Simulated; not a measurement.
# MgNi5Se6: properties of a relaxed candidate, part 3 of 3

Aim: for this structure of MgNi5Se6, compute bands, density of states and charges, tighten the relaxation and test it by its phonons.

DFT PBE, scalar-relativistic, plane waves, PAW. The steps go on from the part before.

### 7 Linear response at Γ

input.yaml reads:

```yaml
crystal:
  lattice:
    - [3.8804389171, 0.0, 0.0]
    - [0.0, 3.8804389171, 0.0]
    - [0.0, 0.0, 16.171436788]
  atoms:
    - { symbol: Mg, position: [0.5, 0.5, 0.0] }
    - { symbol: Ni, position: [0.0, 0.0, 0.8162384312] }
    - { symbol: Ni, position: [0.5, 0.5, 0.6579106487] }
    - { symbol: Ni, position: [0.0, 0.0, 0.5] }
    - { symbol: Ni, position: [0.5, 0.5, 0.3420893513] }
    - { symbol: Ni, position: [0.0, 0.0, 0.1837615688] }
    - { symbol: Se, position: [0.5, 0.0, 0.5789942043] }
    - { symbol: Se, position: [0.0, 0.5, 0.4210057957] }
    - { symbol: Se, position: [0.5, 0.0, 0.2631405835] }
    - { symbol: Se, position: [0.0, 0.5, 0.1035323588] }
    - { symbol: Se, position: [0.5, 0.0, 0.8964676412] }
    - { symbol: Se, position: [0.0, 0.5, 0.7368594165] }
basis:
  ecutwfc: 420
kpoints:
  mp_grid: { grid: [10, 10, 4] }
hamiltonian:
  xc: pbe
scf:
  occupations: { method: fermi_dirac, width: 0.15 }
output:
  eigenvalues: true
phonons:
  method: dfpt
```

The run is started by

```
> dft run input.yaml --threads 4 --pin off --max-ram 8192MiB --backend cpu --events-out ev --progress --plain --runs-dir out
```

Output:

```text
Warning: RAYON_NUM_THREADS=4 ignored (pool sized by the plan → 4); use --threads N
band count auto-derived: 120 (N_el = 196.0; filled up to band 98; 118 by the electrons, moments and atoms)
zone centre: on kpoints.mp_grid the ground state, and the responses unless they are solved on pairs of k-points, stand on 108 of the mesh's 400 k-points, reduced under 4 symmetry operations, with k and −k counted as one. Each operation leaves every solved displacement unchanged or reverses it
Engine: dft, x86_64-unknown-linux-gnu
Pseudopotentials: kind: paw
Pseudopotential: Mg, paw, valence charge 10, recommended cutoff 420 eV (normal), Mg.paw
Pseudopotential: Ni, paw, valence charge 18, recommended cutoff 420 eV (normal), Ni.paw
Pseudopotential: Se, paw, valence charge 16, recommended cutoff 420 eV (normal), Se.paw
Functional definition: PBE
  parameter kappa = 0.804
  parameter beta = 0.06672455060314922
  exchange = pbe_x(kappa = kappa, mu = beta*pi^2/3)
  correlation = pbe_c(beta = beta)
Crystal: 12 atoms, lattice volume = 243.506 Å³
Basis set: ecut = 420 eV, 4807 PW (Γ), exchange–correlation on 54×54×240 points (8 copies of the dense FFT grid, shifted against one another)
Bands: 120, of which v1, the nominal top of the filled ones, is band 98 counted from 1 (97 counted from 0)
Symmetry: 8 space group operations
k-points: 108 of 400 (irreducible under 4 space group operations, time reversal used)
Non-local potential: Mg, projectors of the file, l = 0: 3, l = 1: 2, l = 2: 1
Non-local potential: Ni, projectors of the file, l = 0: 3, l = 1: 2, l = 2: 3, l = 3: 1
Non-local potential: Se, projectors of the file, l = 0: 2, l = 1: 2, l = 2: 3, l = 3: 1
PAW form: soft (Blöchl's): semilocal exchange-correlation on the pseudo side does not see the compensation charge
PAW one-centre angular grid: Mg, 110 points (default); XC on 64 Gauss nodes
PAW one-centre angular grid: Ni, 590 points (default); XC on 64 Gauss nodes
PAW one-centre angular grid: Se, 590 points (default); XC on 64 Gauss nodes
Initial density: superposition of atomic densities (neutral atoms: chi_scale 0, normalization atom), corrected by the library's trained network
Initial wavefunctions: pseudopotential atomic-orbital guess
Functional: x = pbe(κ = 0.804, μ = 0.2195149727645171), c = pbe(β = 0.06672455060314922)
SCF iter   1: F=—  HF=-63941.198429 eV  |F-HF|=—  |Δ(HF+E_count)|=         —  Δρ=1.08e-2  dr2=6.24e-1  ethr=1.77e-3  ⟨swp⟩=5.2  Hψ=44761  notcnv=0  defer=561
preconditioner: auto → LDOS  [metal: Δε(μ)=0.002 eV  Ē_g=8.907 eV  σ=0.150 eV  W_gap=0.00  n_scr=84 (ndim 8)  ℏωp=22.3 eV  f_vac=0.106  D(μ)=11.79/eV (n_scr^D=102)  β→1.0]
SCF iter   2: F=—  HF=-63941.177555 eV  |F-HF|=—  |Δ(HF+E_count)|=   2.09e-2  Δρ=2.37e-3  dr2=9.34e-3  ethr=3.18e-4  ⟨swp⟩=1.0  Hψ=14904  notcnv=0  defer=613
SCF iter   3: F=—  HF=-63941.180810 eV  |F-HF|=—  |Δ(HF+E_count)|=   3.26e-3  Δρ=2.00e-3  dr2=1.04e-2  ethr=4.76e-6  ⟨swp⟩=2.0  Hψ=22646  notcnv=0  defer=613
SCF iter   4: F=—  HF=-63941.180443 eV  |F-HF|=—  |Δ(HF+E_count)|=   3.67e-4  Δρ=1.61e-3  dr2=6.52e-3  ethr=4.76e-6  ⟨swp⟩=2.0  Hψ=15674  notcnv=0  defer=613
SCF iter   5: F=—  HF=-63941.180233 eV  |F-HF|=—  |Δ(HF+E_count)|=   2.10e-4  Δρ=7.20e-4  dr2=1.32e-3  ethr=3.32e-6  ⟨swp⟩=1.0  Hψ=11979  notcnv=0  defer=613
SCF iter   6: F=—  HF=-63941.180169 eV  |F-HF|=—  |Δ(HF+E_count)|=   6.42e-5  Δρ=2.15e-4  dr2=1.15e-4  ethr=6.72e-7  ⟨swp⟩=1.0  Hψ=11979  notcnv=0  defer=613
SCF iter   7: F=—  HF=-63941.180178 eV  |F-HF|=—  |Δ(HF+E_count)|=   9.25e-6  Δρ=3.52e-5  dr2=3.49e-6  ethr=5.85e-8  ⟨swp⟩=1.5  Hψ=12199  notcnv=0  defer=613
SCF iter   8: F=—  HF=-63941.179913 eV  |F-HF|=—  |Δ(HF+E_count)|=   2.65e-4  Δρ=7.11e-6  dr2=2.26e-7  ethr=1.78e-9  ⟨swp⟩=2.0  Hψ=13481  notcnv=0  defer=613
SCF iter   9: F=—  HF=-63941.179913 eV  |F-HF|=—  |Δ(HF+E_count)|=   1.85e-8  Δρ=7.87e-6  dr2=1.47e-7  ethr=1.15e-10  ⟨swp⟩=2.0  Hψ=15692  notcnv=0  defer=613
SCF iter  10: F=—  HF=-63941.179913 eV  |F-HF|=—  |Δ(HF+E_count)|=   8.36e-9  Δρ=2.13e-6  dr2=8.94e-9  ethr=7.49e-11  ⟨swp⟩=1.0  Hψ=11979  notcnv=0  defer=613
SCF iter  11: F=—  HF=-63941.179913 eV  |F-HF|=—  |Δ(HF+E_count)|=  2.55e-10  Δρ=4.31e-7  dr2=2.19e-10  ethr=4.56e-12  ⟨swp⟩=2.0  Hψ=14709  notcnv=0  defer=613
SCF iter  12: F=—  HF=-63941.179913 eV  |F-HF|=—  |Δ(HF+E_count)|=  7.28e-12  Δρ=2.02e-7  dr2=1.11e-10  ethr=1.00e-12  ⟨swp⟩=1.2  Hψ=12094  notcnv=0  defer=613
SCF iter  13: F=—  HF=-63941.179913 eV  |F-HF|=—  |Δ(HF+E_count)|=    0.00e0  Δρ=1.30e-7  dr2=3.81e-11  ethr=1.00e-12  ⟨swp⟩=1.0  Hψ=11979  notcnv=0  defer=613
SCF iter  14: F=-63941.179913 eV  HF=-63941.179913 eV  |F-HF|=7.28e-12  |Δ(HF+E_count)|=    0.00e0  Δρ=4.65e-8  dr2=4.59e-12  ethr=1.00e-12  ⟨swp⟩=10.2  Hψ=73649  notcnv=0
SCF 1 converged in 14 iterations: F = -63941.179913 eV  dr2 = 4.59e-12
DFPT response loops at Γ: preconditioner auto → Kerker (q_TF=auto, 2.631 Å⁻¹) (partly filled bands, converged f_vac=0.103); β = 1.00, the filter's whole step (`scf.mixing.beta` (0.50) is not read by the response loops under this deck's `scf.mixing.preconditioner`; to damp them name `kerker` or `kerker_dos`, under which they read `scf.mixing.beta`, and type it under 1.00, their step now; both keys bind the ground state too); Broyden in place of MSR1
the run's response loops start from zero, take more passes and end by a threshold: the memory limit or budget leaves too little room for the subspace of the ground state's own states beside the solves, or none could be made (phonons.method)
```

Run time: 16 min. Hardware: 4 threads of Intel Xeon 6975P-C (Granite Rapids), shared host.

It was stopped at the time limit.

### 8 Results

The summary covers parts 1 to 3.

```
                 quantity                  value
                      gap           none (metal)
states at the Fermi level  11.58 per eV per cell
```

In words: Bands cross the Fermi level: a metal at this level of theory. Of the projected weight within 0.25 eV of the Fermi level, the largest part is Ni 3d (59 %) and Se 4p (38 %). The final runs have no spin polarisation, so a magnetic state may lie lower.
